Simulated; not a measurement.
# GaP: single point

Aim: for GaP, 4 runs in a chain (single point).

Computed with the unnamed code (DFT r2SCAN, scalar-relativistic, plane waves, PAW, and further levels as typed in the inputs, unless a step's input says otherwise).

**What was measured.**

From “Stacking defects in GaP nanowires: Electronic structure and optical properties”, 2018, arxiv:1810.01194, for a bulk crystal of GaP at 10 K: band gap 2.34 eV (indirect).

The runs below are set against these values where they give the same quantity.

## 1. The system as given

It takes space group F-43m (No. 216, cubic). Conventional cell: a = 5.451 Å, b = 5.451 Å, c = 5.451 Å, α = 90.00°, β = 90.00°, γ = 90.00°. Ga (site symmetry -43m) has 4 P at 2.36 Å as nearest neighbours. P (site symmetry -43m) has 4 Ga at 2.36 Å as nearest neighbours.

As a file:

```cif
data_structure
_symmetry_space_group_name_H-M 'P 1'
_symmetry_Int_Tables_number 1
_cell_length_a 3.8542
_cell_length_b 3.8542
_cell_length_c 3.8542
_cell_angle_alpha 60.000
_cell_angle_beta 60.000
_cell_angle_gamma 60.000
_cell_volume 40.48
loop_
_atom_site_label
_atom_site_type_symbol
_atom_site_fract_x
_atom_site_fract_y
_atom_site_fract_z
_atom_site_occupancy
Ga1 Ga 0.00000 0.00000 0.00000 1
P1 P 0.25000 0.25000 0.25000 1
```

## 2. Single point: GaP, no spin

Contents of input.yaml:

```yaml
crystal:
  lattice:
    - [0.0, 2.7253, 2.7253]
    - [2.7253, 0.0, 2.7253]
    - [2.7253, 2.7253, 0.0]
  atoms:
    - { symbol: Ga, position: [0.0, 0.0, 0.0] }
    - { symbol: P, position: [0.25, 0.25, 0.25] }
scf:
  occupations: { method: gaussian, width: 0.01 }
output:
  eigenvalues: true
  write_density: true
  write_potential: true
  elf: true
  volumetric_format: npy
hamiltonian:
  xc: r2scan
kpoints:
  mp_grid: { grid: [8, 8, 8] }
```

Launch:

```sh
> dft run input.yaml --threads 8 --pin off --max-ram 16384MiB --backend cpu --events-out ev --progress --plain --runs-dir out
```

Output, shortened:

```text
Warning: RAYON_NUM_THREADS=8 ignored (pool sized by the plan → 8); use --threads N
[...]
Pseudopotentials: kind: paw
Pseudopotential: Ga, paw, valence charge 13, recommended cutoff 500 eV (meta_gga), Ga.paw
Pseudopotential: P, paw, valence charge 5, recommended cutoff 500 eV (meta_gga), P.paw
Functional definition: r2SCAN
[...]
Crystal: 2 atoms, lattice volume = 40.483 Å³
Basis set: ecut = 500 eV, 965 PW (Γ), exchange–correlation on 120×120×120 points (64 copies of the dense FFT grid, shifted against one another)
Bands: 13, of which v1, the nominal top of the filled ones, is band 9 counted from 1 (8 counted from 0)
Symmetry: 24 space group operations
Space group: F-43m (ITA 216), of the structure as read, at distance tolerance 3.4e-5 Å
k-points: 29 of 512 (time reversal used)
[...]
SCF iter   1: F=—  HF=-4550.473699 eV  |F-HF|=—  |Δ(HF+E_count)|=         —  Δρ=8.76e-3  dr2=1.84e-2  dr2_τ=7.36e-3  ethr=1.77e-3  ⟨swp⟩=6.2  Hψ=2551  notcnv=0
[...]
SCF iter   6: F=-4550.482855 eV  HF=-4550.482855 eV  |F-HF|=6.10e-8  |Δ(HF+E_count)|=   6.30e-7  Δρ=9.68e-6  dr2=3.76e-8  dr2_τ=3.42e-9  ethr=5.56e-10  ⟨swp⟩=3.2  Hψ=1755  notcnv=0
[...]
SCF converged after 6 iterations
Free energy (F): -4550.482855 eV
[...]
E sigma→0 (E₀):  -4550.482855 eV
Fermi energy:    7.846371 eV
[...]
--- Band table (eV; the first three rows and the last of 29) ---
  k-point 0: bands = ["-8.0891", "-8.0891", "-8.0891", "-7.9766", "-7.9766", "-6.1262", "6.8992", "6.8992", "6.8992", "9.2640", "11.0721", "11.0721", "11.0721"]
[...]
```

Run time: 1.6 s. Hardware: 8 threads of Arm Neoverse N1, shared host; peak memory 0.44 GiB.

The maps below are laid out on this run's own conventional cell (a, b, c = 5.451, 5.451, 5.451 Å).

Density in a lattice plane of the grid's cell (edges 5.45 and 5.45 Å, at 0.000 of the third edge), which holds Ga.

Values in e/Å³, 12 rows by 12 columns:
```
 7.85  1.81  0.35  0.15  0.07  0.04  0.03  0.04  0.07  0.15  0.35  1.80
 0.46  0.35  0.24  0.17  0.11  0.07  0.06  0.07  0.11  0.17  0.24  0.35
 0.13  0.15  0.17  0.18  0.17  0.15  0.13  0.15  0.17  0.17  0.17  0.15
 0.06  0.07  0.11  0.17  0.24  0.35  0.46  0.35  0.24  0.17  0.11  0.07
 0.03  0.04  0.07  0.15  0.35  1.81  7.85  1.80  0.35  0.15  0.07  0.04
 0.02  0.03  0.06  0.13  0.46  7.85 52.56  7.85  0.46  0.13  0.06  0.03
 0.03  0.04  0.07  0.15  0.35  1.80  7.85  1.81  0.35  0.15  0.07  0.04
 0.06  0.07  0.11  0.17  0.24  0.35  0.46  0.35  0.24  0.17  0.11  0.07
 0.13  0.15  0.17  0.17  0.17  0.15  0.13  0.15  0.17  0.18  0.17  0.15
 0.46  0.35  0.24  0.17  0.11  0.07  0.06  0.07  0.11  0.17  0.24  0.35
 7.85  1.80  0.35  0.15  0.07  0.04  0.03  0.04  0.07  0.15  0.35  1.81
52.56  7.85  0.46  0.13  0.06  0.03  0.02  0.03  0.06  0.13  0.46  7.85
```
Columns run along the first of these edges and rows up along the second, over one cell in 12 and 12 even steps from the bottom left corner. Atoms in the plane (fractional): Ga at (0.00, 0.00), Ga at (0.50, 0.50).

ELF in the same plane.

Ten even steps from '0' (0.01) to '9' (0.58):
```
001344431000000013444310
123456653100000135665432
344579875321012357897543
445799987532223578999754
346799999764446799999764
223578999754445799987532
012357897544334579875321
000135665432123456653100
000013444310001344431000
000012343200700234421000
000013444310001344431000
000135665432123456653100
012357897543344579875321
223578999754445799987532
446799999764346799999764
445799987532223578999754
334579875321012357897544
123456653100000135665432
001344431000000013444310
700234421000000012343200
```
Columns run along the first of these edges and rows up along the second, over one cell in 24 and 20 even steps from the bottom left corner. Atoms in the plane (fractional): Ga at (0.00, 0.00), Ga at (0.50, 0.50).

Both are smooth fields of the valence electrons: close to the nuclei they are not physical.

The highest ELF values outside the cores: 0.92 on the P–Ga line, 0.9 Å from P.

## 3. Single point: mesh 4×4×4

input.yaml: that of step 2 with these lines changed.

```diff
@@ -12,6 +12,2 @@
   eigenvalues: true
-  write_density: true
-  write_potential: true
-  elf: true
-  volumetric_format: npy
 hamiltonian:
@@ -19,2 +15,2 @@
 kpoints:
-  mp_grid: { grid: [8, 8, 8] }
+  mp_grid: { grid: [4, 4, 4] }
```

Launch:

```sh
> dft run input.yaml --threads 8 --pin off --max-ram 16384MiB --backend cpu --events-out ev --progress --plain --runs-dir out
```

Output, shortened:

```text
Warning: RAYON_NUM_THREADS=8 ignored (pool sized by the plan → 8); use --threads N
[...]
[... 4 set-up lines as earlier in the session ...]
[...]
Crystal: 2 atoms, lattice volume = 40.483 Å³
Basis set: ecut = 500 eV, 965 PW (Γ), exchange–correlation on 120×120×120 points (64 copies of the dense FFT grid, shifted against one another)
Bands: 13, of which v1, the nominal top of the filled ones, is band 9 counted from 1 (8 counted from 0)
[... 2 set-up lines as earlier in the session ...]
k-points: 8 of 64 (time reversal used)
[...]
SCF iter   1: F=—  HF=-4550.337642 eV  |F-HF|=—  |Δ(HF+E_count)|=         —  Δρ=9.31e-3  dr2=1.50e-2  dr2_τ=8.33e-3  ethr=1.77e-3  ⟨swp⟩=6.2  Hψ=724  notcnv=0
[...]
SCF iter   6: F=-4550.351909 eV  HF=-4550.351909 eV  |F-HF|=2.10e-8  |Δ(HF+E_count)|=   2.39e-7  Δρ=5.90e-6  dr2=1.80e-8  dr2_τ=2.23e-10  ethr=5.56e-10  ⟨swp⟩=2.9  Hψ=453  notcnv=0
[...]
SCF converged after 6 iterations
Free energy (F): -4550.351909 eV
[...]
E sigma→0 (E₀):  -4550.351909 eV
Fermi energy:    7.878176 eV
[...]
--- Band table (eV; the first three rows and the last of 8) ---
  k-point 0: bands = ["-8.0941", "-8.0941", "-8.0941", "-7.9826", "-7.9826", "-6.0902", "6.9380", "6.9380", "6.9380", "9.2974", "11.0896", "11.0896", "11.0896"]
[...]
```

It took 0.84 s on 8 threads of Arm Neoverse N1, shared host; peak memory 0.38 GiB.

## 4. Single point: HSE06, mesh 8×8×8

input.yaml: that of step 3 with these lines changed.

```diff
@@ -13,4 +13,4 @@
 hamiltonian:
-  xc: r2scan
+  xc: hse06
 kpoints:
-  mp_grid: { grid: [4, 4, 4] }
+  mp_grid: { grid: [8, 8, 8] }
```

Launch:

```sh
> dft run input.yaml --threads 8 --pin off --max-ram 16384MiB --backend cpu --events-out ev --progress --plain --runs-dir out
```

Output, shortened:

```text
Warning: RAYON_NUM_THREADS=8 ignored (pool sized by the plan → 8); use --threads N
[...]
[... 1 set-up line as earlier in the session ...]
Pseudopotential: Ga, paw, valence charge 13, recommended cutoff 420 eV (normal), Ga.paw
Pseudopotential: P, paw, valence charge 5, recommended cutoff 420 eV (normal), P.paw
Functional definition: HSE06
[...]
Crystal: 2 atoms, lattice volume = 40.483 Å³
Basis set: ecut = 420 eV, 749 PW (Γ)
Bands: 13, of which v1, the nominal top of the filled ones, is band 9 counted from 1 (8 counted from 0)
[... 2 set-up lines as earlier in the session ...]
k-points: 29 of 512 (time reversal used)
[...]
SCF iter   1: F=—  HF=-4539.546443 eV  |F-HF|=—  |Δ(HF+E_count)|=         —  Δρ=1.63e-3  dr2=1.85e-3  ethr=1.77e-3  ⟨swp⟩=6.9  Hψ=1623  notcnv=0
[...]
SCF 1 stopped early in 2 iterations: F = -4539.546310 eV  dr2 = 1.51e-4
[...]
hybrid outer 1: dexx = +8.048e-3 eV, tail = 2.25e-5 eV
[...]
Frozen-core exchange: fock
[...]
SCF iter   3: F=-4540.609998 eV  HF=-4540.609998 eV  |F-HF|=2.68e-8  |Δ(HF+E_count)|=   5.56e-7  Δρ=1.17e-5  dr2=5.76e-8  ethr=1.82e-10  ⟨swp⟩=4.0  Hψ=1101  notcnv=0
[...]
hybrid outer 2: dexx = +6.086e-7 eV, tail = 1.40e-7 eV, Δε = 2.64e-3 eV (about 2.38e-4 eV left of the loop's levels)
hybrid SCF converged: 2 outer / 10 inner (+2 warm-up), last move |dexx| = 6.09e-7 eV, tail = 1.40e-7 eV
Stability not checked: this state was not tested for a lower state beside it, because the functional holds exact exchange (a hybrid, or Hartree-Fock), whose exchange loop this test does not read (fock_operator; see scf.lower_state_search)
Free energy (F): -4540.609998 eV
Frozen-core exchange: fock
[...]
E sigma→0 (E₀):  -4540.609998 eV
Fermi energy:    7.793971 eV
[...]
--- Band table (eV; the first three rows and the last of 29) ---
  k-point 0: bands = ["-10.4571", "-10.4571", "-10.4571", "-10.3558", "-10.3558", "-7.1322", "6.6505", "6.6505", "6.6505", "9.4430", "11.4172", "11.4172", "11.4172"]
[...]
```

Run time: 12 s. Hardware: 8 threads of Arm Neoverse N1, shared host; peak memory 2.3 GiB.

## 5. Single point: mesh 4×4×4

input.yaml: that of step 4 with these lines changed.

```diff
@@ -12,2 +12,6 @@
   eigenvalues: true
+  write_density: true
+  write_potential: true
+  elf: true
+  volumetric_format: npy
 hamiltonian:
@@ -15,2 +19,2 @@
 kpoints:
-  mp_grid: { grid: [8, 8, 8] }
+  mp_grid: { grid: [4, 4, 4] }
```

Launch:

```sh
> dft run input.yaml --threads 8 --pin off --max-ram 16384MiB --backend cpu --events-out ev --progress --plain --runs-dir out
```

Output:

```text
Warning: RAYON_NUM_THREADS=8 ignored (pool sized by the plan → 8); use --threads N
Engine: dft, aarch64-unknown-linux-gnu
[... 4 set-up lines as earlier in the session ...]
  parameter a = 0.25
  parameter omega = 0.11/bohr
  exchange = pbe_x - a*pbe_x_sr(omega) + a*exact_x_sr(omega)
  correlation = pbe_c
Crystal: 2 atoms, lattice volume = 40.483 Å³
Basis set: ecut = 420 eV, 749 PW (Γ)
Bands: 13, of which v1, the nominal top of the filled ones, is band 9 counted from 1 (8 counted from 0)
[... 2 set-up lines as earlier in the session ...]
k-points: 8 of 64 (time reversal used)
Non-local potential: Ga, projectors of the file, l = 0: 2, l = 1: 2, l = 2: 3, l = 3: 1
Non-local potential: P, projectors of the file, l = 0: 2, l = 1: 2, l = 2: 2
PAW form: soft (Blöchl's): semilocal exchange-correlation on the pseudo side does not see the compensation charge
PAW frozen core: Ga, regenerated for the run's functional, and the local potential with it (the file was generated under x = pbe(κ = 0.804, μ = 0.2195149727645171), c = pbe(β = 0.06672455060314922))
PAW frozen core: P, regenerated for the run's functional, and the local potential with it (the file was generated under x = pbe(κ = 0.804, μ = 0.2195149727645171), c = pbe(β = 0.06672455060314922))
PAW one-centre angular grid: Ga, 590 points (default); XC on 64 Gauss nodes
PAW one-centre angular grid: P, 110 points (default); XC on 64 Gauss nodes
Initial density: superposition of atomic densities (neutral atoms: chi_scale 0, normalization atom), corrected by the library's trained network
Initial wavefunctions: pseudopotential atomic-orbital guess
Functional: x = pbe(κ = 0.804, μ = 0.2195149727645171), c = pbe(β = 0.06672455060314922), warm-up for x = pbe(κ = 0.804, μ = 0.2195149727645171) + 0.25 (exact − pbe) at short range (hse, ω = 0.20786987370883472 Å⁻¹), c = pbe(β = 0.06672455060314922); HSE06 as pw.x's `hse` composes it (authors' and Libxc's form: `xc: wpbeh`)
SCF iter   1: F=—  HF=-4539.406120 eV  |F-HF|=—  |Δ(HF+E_count)|=         —  Δρ=1.16e-3  dr2=2.97e-4  ethr=1.77e-3  ⟨swp⟩=6.4  Hψ=444  notcnv=0
preconditioner: auto → none  [insulator: Δε(μ)=1.635 eV  Ē_g=15.453 eV  σ=0.010 eV  W_gap=1.00  n_scr=14 (ndim 8)  ℏωp=24.8 eV  f_vac=0.011  D(μ)=0.00/eV (n_scr^D=0)]
SCF iter   2: F=-4539.406451 eV  HF=-4539.406412 eV  |F-HF|=3.94e-5  |Δ(HF+E_count)|=   2.92e-4  Δρ=4.58e-4  dr2=3.69e-5  ethr=1.65e-6  ⟨swp⟩=4.6  Hψ=368  notcnv=0  defer=2
SCF 1 stopped early in 2 iterations: F = -4539.406451 eV  dr2 = 3.69e-5
Initial density: handed on by an earlier stage of this run
Initial wavefunctions: those handed on with the density
Functional: x = pbe(κ = 0.804, μ = 0.2195149727645171) + 0.25 (exact − pbe) at short range (hse, ω = 0.20786987370883472 Å⁻¹), c = pbe(β = 0.06672455060314922); HSE06 as pw.x's `hse` composes it (authors' and Libxc's form: `xc: wpbeh`)
Exchange kernel: α = 0.2500, screened, ω = 0.2079 Å⁻¹, Wigner–Seitz truncation, v(0) = 1021.1117 eV·Å³, q-mesh 4×4×4, nearest image of the exchange supercell L = 15.42 Å, pair-density grid 15×15×15, without the augmentation charges, whose exchange is taken in its separable form by FFT convolution over the k-point mesh (sized by the pseudopotential files, 24×24×24 at the most), smooth part of the exact exchange by density-matrix convolution
Frozen-core exchange: fock
SCF iter   1: F=—  HF=-4540.494439 eV  |F-HF|=—  |Δ(HF+E_count)|=         —  Δρ=1.32e-2  dr2=2.83e-2  ethr=2.05e-6  ⟨swp⟩=6.0  Hψ=524  notcnv=0
preconditioner: auto → none  [insulator: Δε(μ)=2.285 eV  Ē_g=18.253 eV  σ=0.010 eV  W_gap=1.00  n_scr=14 (ndim 8)  ℏωp=24.8 eV  f_vac=0.013  D(μ)=0.00/eV (n_scr^D=0)]
SCF iter   2: F=—  HF=-4540.480578 eV  |F-HF|=—  |Δ(HF+E_count)|=   1.39e-2  Δρ=2.69e-3  dr2=2.51e-3  ethr=2.05e-6  ⟨swp⟩=4.1  Hψ=394  notcnv=0
SCF iter   3: F=—  HF=-4540.486889 eV  |F-HF|=—  |Δ(HF+E_count)|=   6.31e-3  Δρ=3.25e-3  dr2=1.54e-3  ethr=2.05e-6  ⟨swp⟩=4.0  Hψ=374  notcnv=0
SCF iter   4: F=—  HF=-4540.486729 eV  |F-HF|=—  |Δ(HF+E_count)|=   1.59e-4  Δρ=1.18e-3  dr2=2.80e-4  ethr=2.05e-6  ⟨swp⟩=3.0  Hψ=237  notcnv=0
iter 5 solved again at ethr=2.03e-8 eV; its pass at ethr=1.01e-6 eV (dr2=3.66e-6 eV) is discarded
SCF iter   5: F=—  HF=-4540.486736 eV  |F-HF|=—  |Δ(HF+E_count)|=   6.81e-6  Δρ=1.02e-4  dr2=1.23e-5  ethr=2.03e-8  ⟨swp⟩=3.4  Hψ=421  notcnv=0
SCF iter   6: F=—  HF=-4540.486914 eV  |F-HF|=—  |Δ(HF+E_count)|=   1.78e-4  Δρ=2.18e-4  dr2=8.57e-6  ethr=1.88e-8  ⟨swp⟩=4.1  Hψ=333  notcnv=0
SCF iter   7: F=-4540.486907 eV  HF=-4540.486907 eV  |F-HF|=1.66e-9  |Δ(HF+E_count)|=   7.81e-6  Δρ=9.67e-6  dr2=6.37e-8  ethr=1.88e-8  ⟨swp⟩=4.0  Hψ=288  notcnv=0
SCF 2 converged in 7 iterations: F = -4540.486907 eV  dr2 = 6.37e-8
hybrid outer 1: dexx = +7.664e-3 eV, tail = 2.17e-5 eV
Exchange kernel: α = 0.2500, screened, ω = 0.2079 Å⁻¹, Wigner–Seitz truncation, v(0) = 1021.1117 eV·Å³, q-mesh 4×4×4, nearest image of the exchange supercell L = 15.42 Å, pair-density grid 15×15×15, without the augmentation charges, whose exchange is taken in its separable form by FFT convolution over the k-point mesh (sized by the pseudopotential files, 24×24×24 at the most), smooth part of the exact exchange by density-matrix convolution
Frozen-core exchange: fock
SCF iter   1: F=—  HF=-4540.486759 eV  |F-HF|=—  |Δ(HF+E_count)|=         —  Δρ=5.33e-5  dr2=1.67e-6  ethr=6.03e-7  ⟨swp⟩=3.5  Hψ=238  notcnv=0
preconditioner: auto → none  [insulator: Δε(μ)=2.304 eV  Ē_g=18.062 eV  σ=0.010 eV  W_gap=1.00  n_scr=14 (ndim 8)  ℏωp=24.8 eV  f_vac=0.013  D(μ)=0.00/eV (n_scr^D=0)]
iter 2 solved again at ethr=4.13e-10 eV; its pass at ethr=8.81e-9 eV (dr2=7.44e-8 eV) is discarded
SCF iter   2: F=—  HF=-4540.486759 eV  |F-HF|=—  |Δ(HF+E_count)|=   1.89e-7  Δρ=1.83e-5  dr2=1.61e-7  ethr=4.13e-10  ⟨swp⟩=3.4  Hψ=445  notcnv=0
SCF iter   3: F=-4540.486759 eV  HF=-4540.486759 eV  |F-HF|=3.24e-8  |Δ(HF+E_count)|=   4.79e-7  Δρ=9.44e-6  dr2=4.20e-8  ethr=4.13e-10  ⟨swp⟩=3.4  Hψ=253  notcnv=0
SCF 3 converged in 3 iterations: F = -4540.486759 eV  dr2 = 4.20e-8
hybrid outer 2: dexx = +5.645e-7 eV, tail = 1.57e-7 eV, Δε = 2.62e-3 eV (about 2.56e-4 eV left of the loop's levels)
hybrid SCF converged: 2 outer / 10 inner (+2 warm-up), last move |dexx| = 5.64e-7 eV, tail = 1.57e-7 eV
Stability not checked: this state was not tested for a lower state beside it, because the functional holds exact exchange (a hybrid, or Hartree-Fock), whose exchange loop this test does not read (fock_operator; see scf.lower_state_search)
Free energy (F): -4540.486759 eV
Frozen-core exchange: fock
Harris-Foulkes:  -4540.486759 eV  (|F-HF|=3.24e-8)
Internal energy: -4540.486759 eV  (E = F + TS)
E sigma→0 (E₀):  -4540.486759 eV
Fermi energy:    7.817270 eV
--- Per-component energies (eV) ---
  E_band       = -95.331089
  E_kinetic    = 185.753395
  E_local      = -2204.632660  (includes V_loc(G=0)·N_el)
  E_nonlocal   = 460.179498
  E_hartree    = 1023.064592
  E_xc         = -105.685492
  E_vxc        = -95.884569  (∫ρ·V_xc dr)
  E_exx        = -56.321066  (= α·E_x^exact, valence–valence)
  E_paw        = -2530.260652  (= ΣΔE_a)
  E_vpaw       = -374.231713  (= ΣTr[D̂ρ^β])
  E_aug_tail   = -0.000107  (compensation charges beyond the density's cutoff)
  E_ewald      = -1312.620861
  E_core_change = 0.036594  (= ΣΔE_core)
  E_smearing   = -0.000000  (= −TS)
  E_closure    = -0.000000  (closes the sum)
  Σ components = -4540.486759   (vs F -4540.486759, Δ=-9.09e-13)
--- Band table (eV; the first three rows and the last of 8) ---
  k-point 0: bands = ["-10.4593", "-10.4593", "-10.4593", "-10.3580", "-10.3580", "-7.0935", "6.6652", "6.6652", "6.6652", "9.5074", "11.4389", "11.4389", "11.4389"]
  k-point 1: bands = ["-10.4874", "-10.4458", "-10.4458", "-10.3572", "-10.3572", "-6.2599", "2.5116", "5.9565", "5.9565", "9.7303", "12.3464", "12.3464", "14.0908"]
  k-point 2: bands = ["-10.5143", "-10.4358", "-10.4358", "-10.3526", "-10.3526", "-4.8640", "-0.5582", "5.4526", "5.4526", "9.2036", "12.2812", "12.2812", "15.9250"]
  k-point 7: bands = ["-10.5305", "-10.4243", "-10.4034", "-10.3725", "-10.3504", "-3.7889", "-0.4113", "2.7826", "2.9826", "12.1792", "12.6532", "13.7094", "13.8043"]
```

It took 3.7 s on 8 threads of Arm Neoverse N1, shared host; peak memory 0.59 GiB.

Axes a, b and c in the maps are those of this run's conventional cell (a, b, c = 5.451, 5.451, 5.451 Å).

Density in a lattice plane of the grid's cell (edges 5.45 and 5.45 Å, at 0.000 of the third edge), which holds Ga.

Ten even steps from ' ' (0.02 e/Å³) to '@' (52.72 e/Å³):
```
==::                                          ::
                                                
                                                
                                                
                                                
                                                
                                                
                                                
                      ::==::                    
                    ..++@@++..                  
                      ::==::                    
                                                
                                                
                                                
                                                
                                                
                                                
                                                
==::                                          ::
@@++..                                      ..++
```
Columns run along the first of these edges and rows up along the second, over one cell in 24 and 20 even steps from the bottom left corner. Atoms in the plane (fractional): Ga at (0.00, 0.00), Ga at (0.50, 0.50).

ELF in the same plane.

Values, 12 rows by 12 columns:
```
0.06 0.16 0.27 0.35 0.16 0.04 0.02 0.04 0.16 0.35 0.27 0.16
0.22 0.27 0.50 0.54 0.35 0.16 0.08 0.16 0.35 0.54 0.50 0.27
0.23 0.35 0.54 0.59 0.54 0.35 0.24 0.35 0.54 0.58 0.54 0.35
0.08 0.16 0.35 0.54 0.50 0.27 0.22 0.27 0.50 0.54 0.35 0.16
0.02 0.04 0.16 0.35 0.27 0.16 0.06 0.16 0.27 0.35 0.16 0.04
0.01 0.02 0.08 0.23 0.22 0.06 0.47 0.06 0.22 0.24 0.08 0.02
0.02 0.04 0.16 0.35 0.27 0.16 0.06 0.16 0.27 0.35 0.16 0.04
0.08 0.16 0.35 0.54 0.50 0.27 0.22 0.27 0.50 0.54 0.35 0.16
0.24 0.35 0.54 0.58 0.54 0.35 0.23 0.35 0.54 0.59 0.54 0.35
0.22 0.27 0.50 0.54 0.35 0.16 0.08 0.16 0.35 0.54 0.50 0.27
0.06 0.16 0.27 0.35 0.16 0.04 0.02 0.04 0.16 0.35 0.27 0.16
0.47 0.06 0.22 0.24 0.08 0.02 0.01 0.02 0.08 0.23 0.22 0.06
```
Columns run along the first of these edges and rows up along the second, over one cell in 12 and 12 even steps from the bottom left corner. Atoms in the plane (fractional): Ga at (0.00, 0.00), Ga at (0.50, 0.50).

Both are smooth fields of the valence electrons: close to the nuclei they are not physical.

Outside the cores ELF peaks at 0.92 on the P–Ga line, 0.9 Å from P.

## 6. The runs side by side

| step | level | k mesh | volume (Å³/atom) | pressure (GPa) | energy above the lowest (meV/atom) | gap on the mesh (eV) | time |
| --- | --- | --- | --- | --- | --- | --- | --- |
| 2 | r2SCAN | 8×8×8 | 20.24 | n/a | 0.0 | 1.89 | 1.6 s |
| 3 | r2SCAN | 4×4×4 | 20.24 | n/a | 65.5 | 1.88 | 0.84 s |
| 4 | HSE06 | 8×8×8 | 20.24 | n/a | 0.0 | 2.29 | 12 s |
| 5 | HSE06 | 4×4×4 | 20.24 | n/a | 61.6 | 2.30 | 3.7 s |

Energies compare only among runs of one formula, size, charge, level and basis; each such set counts from its lowest member.

Against the measured gap of GaP, 2.34 eV (indirect; 10 K; quoted in “Stacking defects in GaP nanowires: Electronic structure and optical properties”, 2018, arxiv:1810.01194), the calculated 2.29 eV is off by -0.05 eV. It is a Kohn-Sham gap, without temperature or zero-point motion.
